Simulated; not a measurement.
# PbF4: further runs on the relaxed cell, part 2 of 2

Aim: for PbF4, compute bands, density of states and charges, get the carriers' masses and compare with the cell as listed.

DFT PBE+D3(BJ), scalar-relativistic, plane waves, PAW. The steps go on from the part before.

## (4) Levels beside the edges

Contents of input.yaml:

```yaml
crystal:
  lattice:
    - [-2.1766824533, 2.1766824533, 4.1079669745]
    - [2.1766824533, -2.1766824533, 4.1079669745]
    - [2.1766824533, 2.1766824533, -4.1079669745]
  atoms:
    - { symbol: Pb, position: [0.0, 0.0, 0.0] }
    - { symbol: F, position: [0.2423001349, 0.2423001349, 0.0] }
    - { symbol: F, position: [0.7576998651, 0.7576998651, 0.0] }
    - { symbol: F, position: [0.5, 0.0, 0.5] }
    - { symbol: F, position: [0.0, 0.5, 0.5] }
basis:
  ecutwfc: 420
kpoints:
  mp_grid: { grid: [10, 10, 10] }
hamiltonian:
  xc: pbe
  dispersion: d3bj
scf:
  occupations: { method: gaussian, width: 0.02 }
output:
  forces: false
  stress: false
  eigenvalues: true
  eigenstates:
    kpoints:
      - [0.0, 0.0, 0.5]
      - [-0.006928595, 0.006928595, 0.506928595]
      - [0.006928595, -0.006928595, 0.493071405]
      - [0.006928595, -0.006928595, 0.506928595]
      - [-0.006928595, 0.006928595, 0.493071405]
      - [0.013076065, 0.013076065, 0.486923935]
      - [-0.013076065, -0.013076065, 0.513076065]
      - [0.0, 0.0, 0.509798514]
      - [0.0, 0.0, 0.490201486]
      - [0.004346917, 0.014145431, 0.495653083]
      - [-0.004346917, -0.014145431, 0.504346917]
      - [0.014145431, 0.004346917, 0.495653083]
      - [-0.014145431, -0.004346917, 0.504346917]
      - [0.00754947, 0.00754947, 0.500450983]
      - [-0.00754947, -0.00754947, 0.499549017]
      - [0.0, 0.0, 0.0]
      - [-0.006928595, 0.006928595, 0.006928595]
      - [0.006928595, -0.006928595, -0.006928595]
      - [0.006928595, -0.006928595, 0.006928595]
      - [-0.006928595, 0.006928595, -0.006928595]
      - [0.013076065, 0.013076065, -0.013076065]
      - [-0.013076065, -0.013076065, 0.013076065]
      - [0.0, 0.0, 0.009798514]
      - [0.0, 0.0, -0.009798514]
      - [0.004346917, 0.014145431, -0.004346917]
      - [-0.004346917, -0.014145431, 0.004346917]
      - [0.014145431, 0.004346917, -0.004346917]
      - [-0.014145431, -0.004346917, 0.004346917]
      - [0.00754947, 0.00754947, 0.000450983]
      - [-0.00754947, -0.00754947, -0.000450983]
    e_range: [-3.483726, 3.483726]
checkpoint:
  read: start.run
  write: ck
  compress: false
  write_wavefunctions: false
  write_every: 100000
```

The run is started by

```
dft run input.yaml --threads 1 --pin off --max-ram 2560MiB --backend cpu --events-out ev --progress --plain --runs-dir out
```

Output:

```text
Warning: checkpoint.read: basis.xc_grid differs: saved 2, current 1 (points along each axis for each point of the dense box; where the key is left out runs that use forces, runs that use the stress, dielectric runs by a finite field, finite-displacement phonons, runs of phonons.displacement_patterns under a GGA or a meta-GGA, phonons by method: dfpt, dielectric runs by the response, runs on support functions, runs on PAW files under a meta-GGA or a hybrid on one, runs at kind: all_electron or under a hybrid on a GGA, runs under a text's formulas of a gradient, and runs on PAW files that evaluate rPW86 or Becke's exchange or LYP's correlation can take a finer level, which can go by the root key accuracy; a number is taken as typed: the saved number, typed, holds this deck to the state's level, where the deck is accepted there); the SCF iterates at this deck's level from the saved density; a trajectory continued from that state goes on on another energy surface; basis.xc_grid: 2, typed and accepted, keeps it on the saved one
Warning: RAYON_NUM_THREADS=1 ignored (pool sized by the plan → 1); use --threads N
Engine: dft, aarch64-unknown-linux-gnu
Pseudopotentials: kind: paw
Pseudopotential: Pb, paw, valence charge 14, recommended cutoff 420 eV (normal), Pb.paw
Pseudopotential: F, paw, valence charge 7, recommended cutoff 420 eV (normal), F.paw
Functional definition: PBE
  parameter kappa = 0.804
  parameter beta = 0.06672455060314922
  exchange = pbe_x(kappa = kappa, mu = beta*pi^2/3)
  correlation = pbe_c(beta = beta)
Crystal: 5 atoms, lattice volume = 77.853 Å³
Basis set: ecut = 420 eV, 1541 PW (Γ)
Bands: 26, of which v1, the nominal top of the filled ones, is band 21 counted from 1 (20 counted from 0)
Symmetry: 16 space group operations
Space group: I4/mmm (ITA 139), of the structure as read, at distance tolerance 4.3e-5 Å
k-points: 102 of 1000
Non-local potential: Pb, projectors of the file, l = 0: 2, l = 1: 2, l = 2: 2, l = 3: 2
Non-local potential: F, projectors of the file, l = 0: 2, l = 1: 2, l = 2: 1
PAW form: soft (Blöchl's): semilocal exchange-correlation on the pseudo side does not see the compensation charge
PAW one-centre angular grid: Pb, 590 points (default); XC on 64 Gauss nodes
PAW one-centre angular grid: F, 110 points (default); XC on 64 Gauss nodes
Initial density: read from a saved state, or passed on in memory by an earlier SCF of this step, an earlier step, the calling program or the single point that the run made first
Initial wavefunctions: pseudopotential atomic-orbital guess
Functional: x = pbe(κ = 0.804, μ = 0.2195149727645171), c = pbe(β = 0.06672455060314922)
iter 1 solved again at ethr=4.37e-8 eV; its pass at ethr=3.10e-3 eV (dr2=1.83e-5 eV) is discarded
SCF iter   1: F=—  HF=-15138.414737 eV  |F-HF|=—  |Δ(HF+E_count)|=         —  Δρ=4.29e-6  dr2=6.23e-9  ethr=4.37e-8  ⟨swp⟩=3.5  Hψ=21008  notcnv=0
preconditioner: auto → none  [insulator: Δε(μ)=1.984 eV  Ē_g=17.774 eV  σ=0.020 eV  W_gap=1.00  n_scr=14 (ndim 8)  ℏωp=27.3 eV  f_vac=0.181  D(μ)=0.00/eV (n_scr^D=0)  ε∞_Penn≈3.4]
SCF iter   2: F=-15138.414737 eV  HF=-15138.414737 eV  |F-HF|=2.55e-11  |Δ(HF+E_count)|=  9.97e-10  Δρ=2.22e-6  dr2=2.14e-9  ethr=1.48e-11  ⟨swp⟩=6.1  Hψ=9476  notcnv=0
SCF 1 converged in 2 iterations: F = -15138.414737 eV  dr2 = 2.14e-9
NSCF: frozen V_eff on 30 k-points
SCF converged after 2 iterations
Free energy (F): -15138.414737 eV
Harris-Foulkes:  -15138.414737 eV  (|F-HF|=2.55e-11)
Internal energy: -15138.414737 eV  (E = F + TS)
E sigma→0 (E₀):  -15138.414737 eV
Fermi energy:    1.989464 eV
--- Per-component energies (eV) ---
  E_band       = -295.907480
  E_kinetic    = 1111.878458
  E_local      = -3795.741509  (includes V_loc(G=0)·N_el)
  E_nonlocal   = 649.895947
  E_hartree    = 1444.727848
  E_xc         = -531.976513
  E_vxc        = -531.956596  (∫ρ·V_xc dr)
  E_paw        = -11220.713562  (= ΣΔE_a)
  E_vpaw       = -619.446890  (= ΣTr[D̂ρ^β])
  E_aug_tail   = 0.008110  (compensation charges beyond the density's cutoff)
  E_ewald      = -2795.987003
  E_disp       = -0.506513  (pairwise vdW)
  E_smearing   = -0.000000  (= −TS)
  E_closure    = -0.000000  (closes the sum)
  Σ components = -15138.414737   (vs F -15138.414737, Δ=0.00e0)
--- Band table (eV; the first three rows and the last of 102) ---
  k-point 0: bands = ["-19.6722", "-19.4274", "-19.3132", "-18.6981", "-12.9834", "-12.9834", "-12.9793", "-12.3282", "-12.3044", "-2.8392", "-2.7033", "-2.7033", "-1.9192", "-0.0388", "-0.0388", "0.0154", "0.2175", "0.2175", "0.3257", "0.8000", "0.8000", "2.9813", "11.9894", "12.8068", "12.8068", "13.8926"]
  k-point 1: bands = ["-19.6389", "-19.4061", "-19.3047", "-18.7063", "-12.9861", "-12.9848", "-12.9842", "-12.4186", "-12.3639", "-3.8664", "-2.4770", "-1.8687", "-1.6493", "-0.1397", "-0.1043", "0.0038", "0.2859", "0.3115", "0.3637", "0.6778", "0.8019", "3.1963", "11.8831", "12.4815", "13.0057", "13.6646"]
  k-point 2: bands = ["-19.5507", "-19.3484", "-19.2813", "-18.7276", "-12.9970", "-12.9932", "-12.9885", "-12.7051", "-12.4619", "-4.8056", "-1.8741", "-1.7309", "-0.6835", "-0.3481", "-0.2623", "0.1196", "0.2700", "0.4121", "0.4703", "0.5490", "0.8046", "3.7935", "11.5477", "11.6555", "13.0870", "13.5641"]
  k-point 101: bands = ["-19.5627", "-19.4313", "-19.2539", "-18.8778", "-12.9785", "-12.9750", "-12.9750", "-12.3364", "-12.3043", "-3.1744", "-2.8258", "-2.8258", "-1.2257", "-0.3601", "-0.1962", "-0.1962", "0.1264", "0.4004", "0.4004", "0.9105", "0.9105", "3.6582", "10.8936", "13.0940", "13.0940", "13.5444"]
```

Run time: 17 s. Hardware: 1 thread of Arm Neoverse N1, shared host; peak memory 0.41 GiB.

The search puts the valence top at k = (0.000, 0.000, 0.500) and the conduction bottom at (0.000, 0.000, 0.000), 1.98 eV apart.

Curvature masses (electron masses; step 0.02 1/Å; n/a where the band is flat or the point is no extremum):

```csv
carrier,band,x,y,z,[110],[101],[011],[111]
hole,21,2.12,2.12,5.29,1.39,2.98,2.98,1.67
electron,22,0.72,0.72,0.83,0.72,0.77,0.77,0.75
```

Spin-orbit coupling is left out. 

## (5) The cell as listed, for comparison

Contents of input.yaml:

```yaml
crystal:
  lattice:
    - [-2.1235, 2.1235, 4.015]
    - [2.1235, -2.1235, 4.015]
    - [2.1235, 2.1235, -4.015]
  atoms:
    - { symbol: Pb, position: [0.0, 0.0, 0.0] }
    - { symbol: F, position: [0.245, 0.245, 0.0] }
    - { symbol: F, position: [0.755, 0.755, 0.0] }
    - { symbol: F, position: [0.5, 0.0, 0.5] }
    - { symbol: F, position: [0.0, 0.5, 0.5] }
basis:
  ecutwfc: 420
kpoints:
  mp_grid: { grid: [10, 10, 10] }
hamiltonian:
  xc: pbe
  dispersion: d3bj
scf:
  occupations: { method: gaussian, width: 0.02 }
output:
  forces: true
  stress: true
  eigenvalues: true
  populations: true
  write_density: true
  write_potential: true
  elf: true
  volumetric_format: npy
```

The run is started by

```
dft run input.yaml --threads 1 --pin off --max-ram 2560MiB --backend cpu --events-out ev --progress --plain --runs-dir out
```

Output, cut to the lines that bear on the results:

```text
Warning: RAYON_NUM_THREADS=1 ignored (pool sized by the plan → 1); use --threads N
[...]
[... 4 set-up lines as earlier in the session ...]
[...]
Crystal: 5 atoms, lattice volume = 72.419 Å³
Basis set: ecut = 420 eV, 1405 PW (Γ), exchange–correlation on 72×72×72 points (8 copies of the dense FFT grid, shifted against one another)
Bands: 26, of which v1, the nominal top of the filled ones, is band 21 counted from 1 (20 counted from 0)
[... 1 set-up line as earlier in the session ...]
Space group: I4/mmm (ITA 139), of the structure as read, at distance tolerance 4.2e-5 Å
k-points: 102 of 1000
[...]
SCF iter   1: F=—  HF=-15138.325100 eV  |F-HF|=—  |Δ(HF+E_count)|=         —  Δρ=2.63e-3  dr2=1.19e-3  ethr=1.77e-3  ⟨swp⟩=6.8  Hψ=13027  notcnv=0
[...]
SCF converged after 6 iterations
Free energy (F): -15138.327042 eV
[...]
E sigma→0 (E₀):  -15138.327042 eV
Fermi energy:    2.986124 eV
[...]
--- Forces (eV/Å), atoms counted from 1 ---
  atom   1  Pb    -0.00000000     0.00000000    -0.00000000
  atom   2  F      0.00000000    -0.00000000     0.55499619
  atom   3  F     -0.00000000    -0.00000000    -0.55499619
  atom   4  F      0.00000000     0.00000000     0.00000000
  atom   5  F      0.00000000    -0.00000000     0.00000000
[...]
--- Stress (GPa, compression-positive) ---
        6.536975       0.000000       0.000000
        0.000000       6.536975       0.000000
        0.000000       0.000000       5.593548
  P = ⅓ Tr σ = 6.2225 GPa (62.225 kbar)
--- Band table (eV; the first three rows and the last of 102) ---
[... band rows left out ...]
[...]
--- Löwdin populations: 5 sites ---
  site symbol       q [e]
     0     Pb     12.0236
     1      F      7.4251
     2      F      7.4251
     3      F      7.4641
     4      F      7.4641
  spilling = 0.004716 (of n_electrons = 42.000000)
```

Wall time 26 s (1 thread of Arm Neoverse N1, shared host); peak memory 0.43 GiB.

Site by site:

```csv
atom,Löwdin electrons
Pb1,12.02
F2,7.42
F3,7.42
F4,7.46
F5,7.46
```

The Löwdin counts miss 0.20 of the 42 electrons, which the atomic orbitals do not span, so they are no charges.

The maps below are laid out on this run's own conventional cell (a, b, c = 4.247, 4.247, 8.030 Å).

Density in a lattice plane of the grid's cell (edges 4.25 and 8.03 Å, at 0.000 of the third edge), which holds Pb and F.

Values in e/Å³, 12 rows by 6 columns:
```
 2.67  0.70  0.34  1.59  0.34  0.70
 1.88  0.40  0.04  0.04  0.04  0.40
13.05  1.22  0.03  0.01  0.03  1.22
 0.94  0.21  0.03  0.04  0.03  0.21
 0.03  0.03  0.28  1.59  0.28  0.03
 0.01  0.03  1.28 14.06  1.28  0.03
 0.03  0.03  0.28  1.59  0.28  0.03
 0.94  0.21  0.03  0.04  0.03  0.21
13.05  1.22  0.03  0.01  0.03  1.22
 1.88  0.40  0.04  0.04  0.04  0.40
 2.67  0.70  0.34  1.59  0.34  0.70
10.88  2.33  1.38 14.06  1.38  2.33
```
Columns run along the first of these edges and rows up along the second, over one cell in 6 and 12 even steps from the bottom left corner. Atoms in the plane (fractional): Pb at (0.00, 0.00), F at (0.00, 0.24), F at (0.00, 0.76), F at (0.50, 0.50), F at (0.50, 0.00).

ELF in the same plane.

Ten even steps from '0' (0.00) to '9' (0.83):
```
013269996231
332127972123
553001310035
798300000389
599500000599
998300000389
763002320036
100048984000
000489998400
000598489500
000489998400
100048984000
763002320036
998300000389
599500000599
798300000389
553001310035
332127972123
013269996231
003278487230
```
Columns run along the first of these edges and rows up along the second, over one cell in 12 and 20 even steps from the bottom left corner. Atoms in the plane (fractional): Pb at (0.00, 0.00), F at (0.00, 0.24), F at (0.00, 0.76), F at (0.50, 0.50), F at (0.50, 0.00).

Both are smooth fields of the valence electrons: close to the nuclei they are not physical.

Maxima of ELF outside the ion cores: 0.84 beside F, off the lines to its neighbours, 0.6 Å from F; 0.84 in the shell around F, 0.6 Å from F.

## (6) The listed cell with its atoms relaxed

Edit input.yaml of step 5 so:

```diff
@@ -24,6 +24,5 @@
   eigenvalues: true
-  populations: true
-  write_density: true
-  write_potential: true
-  elf: true
-  volumetric_format: npy
+relax:
+  adjacent_minimum: "off"
+  f_tol: 0.01
+  max_steps: 40
```

The run is started by

```
dft run input.yaml --threads 1 --pin off --max-ram 2560MiB --backend cpu --events-out ev --progress --plain --runs-dir out
```

Output, cut to the lines that bear on the results:

```text
Warning: output.stress: scf.convergence.dr2_threshold = 1e-7 eV (the SCF's general default) is looser than the 5e-10 eV advised for a printed stress (1e-10 eV for each atom of the cell: 5). What an SCF threshold leaves in a stress goes as its square root, and in the free energy as the [...]
Warning: RAYON_NUM_THREADS=1 ignored (pool sized by the plan → 1); use --threads N
[...]
[... 4 set-up lines as earlier in the session ...]
[...]
Crystal: 5 atoms, lattice volume = 72.419 Å³
Basis set: ecut = 420 eV, 1405 PW (Γ), exchange–correlation on 72×72×72 points (8 copies of the dense FFT grid, shifted against one another)
Bands: 26, of which v1, the nominal top of the filled ones, is band 21 counted from 1 (20 counted from 0)
[... 2 set-up lines as earlier in the session ...]
k-points: 102 of 1000
[...]
--- Forces (eV/Å), atoms counted from 1 ---
  atom   1  Pb    -0.00000000     0.00000000     0.00000000
  atom   2  F      0.00000000     0.00000000     0.00329299
  atom   3  F     -0.00000000     0.00000000    -0.00329299
  atom   4  F      0.00000000     0.00000000     0.00000000
  atom   5  F      0.00000000     0.00000000     0.00000000
[...]
--- Stress (GPa, compression-positive) ---
        6.235732       0.000000       0.000000
        0.000000       6.235732       0.000000
        0.000000       0.000000       0.861308
  P = ⅓ Tr σ = 4.4443 GPa (44.443 kbar)
--- Band table (eV; the first three rows and the last of 102) ---
[... band rows left out ...]
[...]
--- Relaxed structure (4 steps of the walk, 4 accepted, 0 SCFs on fresh bases) ---
  F+E_penalty+E_count = -15138.34253673 eV   max|allowed force component| = 3.293e-3 eV/Å
  atoms:
    - { symbol: Pb, position: [3.456485132705967e-19, 3.456485132705967e-19, -2.147830506800319e-37] }
    - { symbol: F, position: [0.2485421613934123, 0.2485421613934123, -4.694227499398634e-37] }
    - { symbol: F, position: [0.7514578386065877, 0.7514578386065877, 5.092793985196653e-38] }
    - { symbol: F, position: [0.5, 3.456485132705967e-19, 0.5] }
    - { symbol: F, position: [3.456485132705967e-19, 0.5, 0.5] }
```

Wall time 75 s (1 thread of Arm Neoverse N1, shared host); peak memory 0.44 GiB.

Relaxation path:

```csv
step,E - E(step 1) (eV/cell),largest force component (eV/Å)
1,0.0000,0.5550
2,-0.0150,0.0938
3,-0.0155,0.0029
4,-0.0155,0.0033
```

Step 1 is the start.

## (7) Results

The summary covers parts 1 to 2.

| quantity | value |
| --- | --- |
| gap | 1.98 eV, indirect on the path |
| Bader charges | Pb +2.41, F -0.66 to -0.55 e |
| gap over the zone | 1.98 eV, indirect |
| valence top, conduction bottom (fractional k) | (0.000, 0.000, 0.500), (0.000, 0.000, 0.000) |
| hole masses | 1.39 to 5.29 m0 along the directions sampled |
| electron masses | 0.72 to 0.83 m0 along the directions sampled |
| listed cell | 17.5 meV/atom above the relaxed cell, 6.2 GPa, gap 2.22 eV |
| listed cell, atoms relaxed | 14.4 meV/atom above the relaxed cell, 4.4 GPa, gap 1.93 eV |

**Reading.** The gap is 1.98 eV, with the valence top at X and the conduction bottom at Γ on the path. Of the projected weight, the top eV of the valence band is F 2p (99 %), and the lowest eV of the conduction band F 2p (50 %) and Pb 6s (41 %). By Bader's charges (2.4 e at most) the bonding is polar. Electron masses come out at 0.72 to 0.83 and hole masses at 1.39 to 5.29 m0. These cover the sampled directions only. Held at the listed cell, the crystal is under 4.4 GPa and lies 14.4 meV/atom higher. These runs have no spin-orbit coupling; with Pb it would split and shift bands.
